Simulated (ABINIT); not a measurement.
# Al2Pd (Fm-3m) in ABINIT: single point with LDA

Aim: the single point of Al2Pd with LDA.

All numbers are computed with ABINIT 10.8.3 (patched build); they aren't measurements. Logs are shortened: lines on timing, memory, paths and dates and some standing lists are left out, and cuts for length are marked. The log counts tension as positive stress, the text compression.

### 1 The cell of the first run

Symmetry: Fm-3m, No. 225, cubic system. Conventional cell: a = 5.819 Å, b = 5.819 Å, c = 5.819 Å, α = 90.00°, β = 90.00°, γ = 90.00°. Pd (site symmetry m-3m) has 8 Al at 2.52 Å as nearest neighbours. Around Al (site symmetry -43m) lie 4 Pd at 2.52 Å.

The cell comes from a database or a generator and needn't be the stable form of this composition.

### 2 Single point, LDA (cell squeezed)

The input, run.abi:

```
# Pseudopotentials
pp_dirpath "./"
pseudos "Pd_sc.hgh, Al.hgh"

# Structure
acell 3*1.0 Angstrom
rprim
     0.0000000000     2.9096720923     2.9096720923
     2.9096720923     0.0000000000     2.9096720923
     2.9096720923     2.9096720923     0.0000000000
ntypat 2
znucl 46 13
natom 3
typat 1 2 2
xcart
     0.0000000000     0.0000000000     0.0000000000
     4.3645081385     4.3645081385     4.3645081385
     1.4548360462     1.4548360462     1.4548360462 Angstrom
chkprim 0
chksymtnons 0
tolsym 1.0e-6

# Plane-wave basis
ecut 53.0

# k points
kptopt 1
ngkpt 6 6 6
nshiftk 1
shiftk 0.0 0.0 0.0

# Exchange and correlation
ixc 7

# Bands and occupations
nband 16
occopt 3
tsmear 0.00183747

# SCF cycle
nstep 100
tolvrs 1.0e-10

# Output
iomode 3
prtwf 0
prtden 0
prteig 0
prtebands 0
enunit 1
```

Potentials or basis: HGH LDA semicore.

On the command line:

```console
> abinit run.abi > log 2>&1
```

run.abo:

```text
.Version 10.8.3 of ABINIT
 Symmetries : space group Fm -3 m (#225); Bravais cF (face-center cubic)
================================================================================
 Values of the parameters that define the memory need of the present run
     intxc =       0    ionmov =       0      iscf =       7    lmnmax =       6
     lnmax =       6     mgfft =      54  mpssoang =       3    mqgrid =    3001
     natom =       3  nloc_mem =       1    nspden =       1   nspinor =       1
    nsppol =       1      nsym =      48    n1xccc =       0    ntypat =       2
    occopt =       3   xclevel =       1
       mpw =        6141          nfft =      157464          nkpt =          16
================================================================================
================================================================================

--------------------------------------------------------------------------------
------------- Echo of variables that govern the present computation ------------
--------------------------------------------------------------------------------
 -outvars: echo values of preprocessed input variables --------
            acell      1.8897261259E+00  1.8897261259E+00  1.8897261259E+00 Bohr
              amu      1.06420000E+02  2.69815390E+01
          chkprim           0
      chksymtnons           0
             ecut      5.30000000E+01 Hartree
           enunit           1
              ixc           7
         kptrlatt        6    0    0      0    6    0      0    0    6
          kptrlen      4.66561785E+01
            natom           3
            nband          16
            ngfft          54      54      54
             nkpt          16
            nstep         100
             nsym          48
           ntypat           2
           occopt           3
           prtden           0
        prtebands           0
           prteig           0
            prtwf           0
            rprim      0.0000000000E+00  2.9096720923E+00  2.9096720923E+00
                       2.9096720923E+00  0.0000000000E+00  2.9096720923E+00
                       2.9096720923E+00  2.9096720923E+00  0.0000000000E+00
          spgroup         225
           tolsym      1.00000000E-06
           tolvrs      1.00000000E-10
           tsmear      1.83747000E-03 Hartree
            typat      1  2  2
           xangst      0.0000000000E+00  0.0000000000E+00  0.0000000000E+00
                       4.3645081385E+00  4.3645081385E+00  4.3645081385E+00
                       1.4548360461E+00  1.4548360461E+00  1.4548360461E+00
            xcart      0.0000000000E+00  0.0000000000E+00  0.0000000000E+00
                       8.2477250560E+00  8.2477250560E+00  8.2477250560E+00
                       2.7492416853E+00  2.7492416853E+00  2.7492416853E+00
             xred      0.0000000000E+00  0.0000000000E+00  0.0000000000E+00
                       7.5000000000E-01  7.5000000000E-01  7.5000000000E-01
                       2.5000000000E-01  2.5000000000E-01  2.5000000000E-01
            znucl       46.00000   13.00000

================================================================================

 chkinp: Checking input parameters for consistency.

================================================================================
== DATASET  1 ==================================================================

--- !DatasetInfo
iteration_state: {dtset: 1, }
dimensions: {natom: 3, nkpt: 16, mband: 16, nsppol: 1, nspinor: 1, nspden: 1, mpw: 6141, }
cutoff_energies: {ecut:  53.0, pawecutdg:  -1.0, }
electrons: {nelect:   2.40000000E+01, charge:   0.00000000E+00, occopt:   3.00000000E+00, tsmear:   1.83747000E-03, }
meta: {optdriver: 0, ionmov: 0, optcell: 0, iscf: 7, paral_kgb: 0, }
...

 Exchange-correlation functional for the present dataset will be:
  LDA: Perdew-Wang 92 LSD fit to Ceperley-Alder data - ixc=7
  J.P.Perdew and Y.Wang, PRB 45, 13244 (1992)

 Real(R)+Recip(G) space primitive vectors, cartesian coordinates (Bohr,Bohr^-1):
 R(1)=  0.0000000  5.4984834  5.4984834  G(1)= -0.0909342  0.0909342  0.0909342
 R(2)=  5.4984834  0.0000000  5.4984834  G(2)=  0.0909342 -0.0909342  0.0909342
 R(3)=  5.4984834  5.4984834  0.0000000  G(3)=  0.0909342  0.0909342 -0.0909342
 Unit cell volume ucvol=  3.3247481E+02 bohr^3
 Angles (23,13,12)=  6.00000000E+01  6.00000000E+01  6.00000000E+01 degrees

 getcut: wavevector=  0.0000  0.0000  0.0000  ngfft=  54  54  54
         ecut(hartree)=     53.000   => boxcut(ratio)=   2.11974

--- Pseudopotential description ------------------------------------------------
- pspini: atom type   1  psp file is ./Pd_sc.hgh
    3    1    2    0      2001   0.00000      pspcod,pspxc,lmax,lloc,mmax,r2well

 pspatm : COMMENT -
  the projectors are not normalized,
  so that the KB energies are not consistent with
  definition in PRB44, 8503 (1991).
  However, this does not influence the results obtained hereafter.

- pspini: atom type   2  psp file is ./Al.hgh
    3    1    1    0      2001   0.00000      pspcod,pspxc,lmax,lloc,mmax,r2well

 pspatm : COMMENT -
  the projectors are not normalized,
  so that the KB energies are not consistent with
  definition in PRB44, 8503 (1991).
  However, this does not influence the results obtained hereafter.

   4.75076274E+02                                ecore*ucvol(ha*bohr**3)
--------------------------------------------------------------------------------

================================================================================

--- !BeginCycle
iteration_state: {dtset: 1, }
solver: {iscf: 7, nstep: 100, nline: 4, wfoptalg: 0, }
tolerances: {tolvrs: 1.00E-10, }
...

     iter   Etot(hartree)      deltaE(h)  residm     vres2
 ETOT  1  -124.81538788202    -1.248E+02 6.121E-01 7.236E+04
 ETOT  2  -122.10235311937     2.713E+00 6.291E-02 9.378E+04
 ETOT  3  -130.21850567898    -8.116E+00 9.596E-02 1.021E+04
 ETOT  4  -131.14142070495    -9.229E-01 1.811E-02 2.069E+03
 ETOT  5  -131.17628135587    -3.486E-02 2.524E-02 1.349E+03
 ETOT  6  -131.28509424086    -1.088E-01 1.519E-03 4.154E+00
 ETOT  7  -131.28533059751    -2.364E-04 4.964E-02 1.514E+00
 ETOT  8  -131.28540484625    -7.425E-05 4.418E-04 3.519E-01
 ETOT  9  -131.28543274538    -2.790E-05 4.580E-04 2.419E-03
 ETOT 10  -131.28543288699    -1.416E-07 4.178E-05 1.799E-04
 ETOT 11  -131.28543290330    -1.632E-08 4.573E-05 6.800E-06
 ETOT 12  -131.28543290399    -6.832E-10 3.864E-06 5.627E-11

 At SCF step   12       vres2   =  5.63E-11 < tolvrs=  1.00E-10 =>converged.

 Cartesian components of stress tensor (hartree/bohr^3)
  sigma(1 1)= -4.17818735E-06  sigma(3 2)=  0.00000000E+00
  sigma(2 2)= -4.17818735E-06  sigma(3 1)=  0.00000000E+00
  sigma(3 3)= -4.17818735E-06  sigma(2 1)=  0.00000000E+00

--- !ResultsGS
iteration_state: {dtset: 1, }
comment   : Summary of ground state results
lattice_vectors:
- [  0.0000000,   5.4984834,   5.4984834, ]
- [  5.4984834,   0.0000000,   5.4984834, ]
- [  5.4984834,   5.4984834,   0.0000000, ]
lattice_lengths: [   7.77603,    7.77603,    7.77603, ]
lattice_angles: [ 60.000,  60.000,  60.000, ] # degrees, (23, 13, 12)
lattice_volume:   3.3247481E+02
convergence: {deltae: -6.832E-10, res2:  5.627E-11, residm:  3.864E-06, diffor: null, }
etotal    :  -1.31285433E+02
entropy   :   0.00000000E+00
fermie    :   3.40864480E-01
cartesian_stress_tensor: # hartree/bohr^3
- [ -4.17818735E-06,   0.00000000E+00,   0.00000000E+00, ]
- [  0.00000000E+00,  -4.17818735E-06,   0.00000000E+00, ]
- [  0.00000000E+00,   0.00000000E+00,  -4.17818735E-06, ]
pressure_GPa:   1.2293E-01
xred      :
- [  0.0000E+00,   0.0000E+00,   0.0000E+00, Pd]
- [  7.5000E-01,   7.5000E-01,   7.5000E-01, Al]
- [  2.5000E-01,   2.5000E-01,   2.5000E-01, Al]
cartesian_forces: # hartree/bohr
- [ -0.00000000E+00,  -0.00000000E+00,  -0.00000000E+00, ]
- [ -0.00000000E+00,  -0.00000000E+00,  -0.00000000E+00, ]
- [ -0.00000000E+00,  -0.00000000E+00,  -0.00000000E+00, ]
force_length_stats: {min:   0.00000000E+00, max:   0.00000000E+00, mean:   0.00000000E+00, }
...

 Integrated electronic density in atomic spheres:
 ------------------------------------------------
 Atom  Sphere_radius  Integrated_density
    1        2.00000         15.29174403
    2        2.00000          0.92316353
    3        2.00000          0.92316353
================================================================================

 ----iterations are completed or convergence reached----

 Mean square residual over all n,k,spin=   32.259E-09; max=  38.636E-07
 reduced coordinates (array xred) for    3 atoms
       0.000000000000      0.000000000000      0.000000000000
       0.750000000000      0.750000000000      0.750000000000
       0.250000000000      0.250000000000      0.250000000000
 rms dE/dt=  0.0000E+00; max dE/dt=  0.0000E+00; dE/dt below (all hartree)
    1       0.000000000000      0.000000000000      0.000000000000
    2       0.000000000000      0.000000000000      0.000000000000
    3       0.000000000000      0.000000000000      0.000000000000

 cartesian coordinates (angstrom) at end:
    1      0.00000000000000     0.00000000000000     0.00000000000000
    2      4.36450813845000     4.36450813845000     4.36450813845000
    3      1.45483604615000     1.45483604615000     1.45483604615000

 cartesian forces (hartree/bohr) at end:
    1     -0.00000000000000    -0.00000000000000    -0.00000000000000
    2     -0.00000000000000    -0.00000000000000    -0.00000000000000
    3     -0.00000000000000    -0.00000000000000    -0.00000000000000
 frms,max,avg= 0.0000000E+00 0.0000000E+00   0.000E+00  0.000E+00  0.000E+00 h/b

 cartesian forces (eV/Angstrom) at end:
    1     -0.00000000000000    -0.00000000000000    -0.00000000000000
    2     -0.00000000000000    -0.00000000000000    -0.00000000000000
    3     -0.00000000000000    -0.00000000000000    -0.00000000000000
 frms,max,avg= 0.0000000E+00 0.0000000E+00   0.000E+00  0.000E+00  0.000E+00 e/A
 length scales=  1.889726125908  1.889726125908  1.889726125908 bohr
              =  1.000000000000  1.000000000000  1.000000000000 angstroms
 Fermi (or HOMO) energy (eV) =   9.27540   Average Vxc (eV)= -10.46565
 Eigenvalues (   eV  ) for nkpt=  16  k points:
 kpt#   1, nband= 16, wtk=  0.00463, kpt=  0.0000  0.0000  0.0000 (reduced coord)
 -76.10450  -41.79735  -41.79735  -41.79735   -0.57517    4.21719    4.21719    4.21719
   5.40088    5.40088   12.61292   13.38012   13.38012   13.38012   14.09017   14.09017
 prteigrs : prtvol=0 or 1, do not print more k-points.

--- !EnergyTerms
iteration_state     : {dtset: 1, }
comment             : Components of total free energy in Hartree
kinetic             :  4.64892250912597E+01
hartree             :  4.52010479179132E+01
xc                  : -1.40814734169605E+01
Ewald energy        : -8.00609946463278E+01
psp_core            :  1.42890908881888E+00
local_psp           : -1.18370991558766E+02
non_local_psp       : -1.18906365252419E+01
internal            : -1.31284914049304E+02
'-kT*entropy'       : -5.18854680583078E-04
total_energy        : -1.31285432903985E+02
total_energy_eV     : -3.57245862322116E+03
band_energy         : -1.18465334871174E+01
...

 Cartesian components of stress tensor (hartree/bohr^3)
  sigma(1 1)= -4.17818735E-06  sigma(3 2)=  0.00000000E+00
  sigma(2 2)= -4.17818735E-06  sigma(3 1)=  0.00000000E+00
  sigma(3 3)= -4.17818735E-06  sigma(2 1)=  0.00000000E+00

-Cartesian components of stress tensor (GPa)         [Pressure=  1.2293E-01 GPa]
- sigma(1 1)= -1.22926516E-01  sigma(3 2)=  0.00000000E+00
- sigma(2 2)= -1.22926516E-01  sigma(3 1)=  0.00000000E+00
- sigma(3 3)= -1.22926516E-01  sigma(2 1)=  0.00000000E+00

== END DATASET(S) ==============================================================
================================================================================

 -outvars: echo values of variables after computation  --------
            acell      1.8897261259E+00  1.8897261259E+00  1.8897261259E+00 Bohr
           etotal     -1.3128543290E+02
            fcart     -0.0000000000E+00 -0.0000000000E+00 -0.0000000000E+00
                      -0.0000000000E+00 -0.0000000000E+00 -0.0000000000E+00
                      -0.0000000000E+00 -0.0000000000E+00 -0.0000000000E+00
            rprim      0.0000000000E+00  2.9096720923E+00  2.9096720923E+00
                       2.9096720923E+00  0.0000000000E+00  2.9096720923E+00
                       2.9096720923E+00  2.9096720923E+00  0.0000000000E+00
           strten     -4.1781873549E-06 -4.1781873549E-06 -4.1781873549E-06
                       0.0000000000E+00  0.0000000000E+00  0.0000000000E+00
           xangst      0.0000000000E+00  0.0000000000E+00  0.0000000000E+00
                       4.3645081385E+00  4.3645081385E+00  4.3645081385E+00
                       1.4548360461E+00  1.4548360461E+00  1.4548360461E+00
             xred      0.0000000000E+00  0.0000000000E+00  0.0000000000E+00
                       7.5000000000E-01  7.5000000000E-01  7.5000000000E-01
                       2.5000000000E-01  2.5000000000E-01  2.5000000000E-01
 Calculation completed.
```

Wall time 52 s (1 thread of Arm Neoverse V2, shared host); peak memory 0.11 GiB.

What came out:

- Free energy: -3572.4586 eV
- Band gap on the k mesh: none (metal or under the smearing width)
- Valence electrons inside the program's atomic spheres: Pd 15.29; Al 0.92

Levels at points of the mesh, in eV from the Fermi level:
```tsv
k point	band 8	band 9	band 10	band 11	band 12	band 13	band 14	band 15	band 16
(0.00, 0.00, 0.00)	-5.06	-3.87	-3.87	3.34	4.10	4.10	4.10	4.81	4.81
(0.50, 0.00, 0.00)	-4.77	-3.71	-3.71	-3.50	1.23	1.23	3.99	4.63	4.63
(0.50, 0.50, 0.00)	-3.98	-3.98	-3.48	-2.90	-1.51	-1.51	2.43	3.27	8.57
```

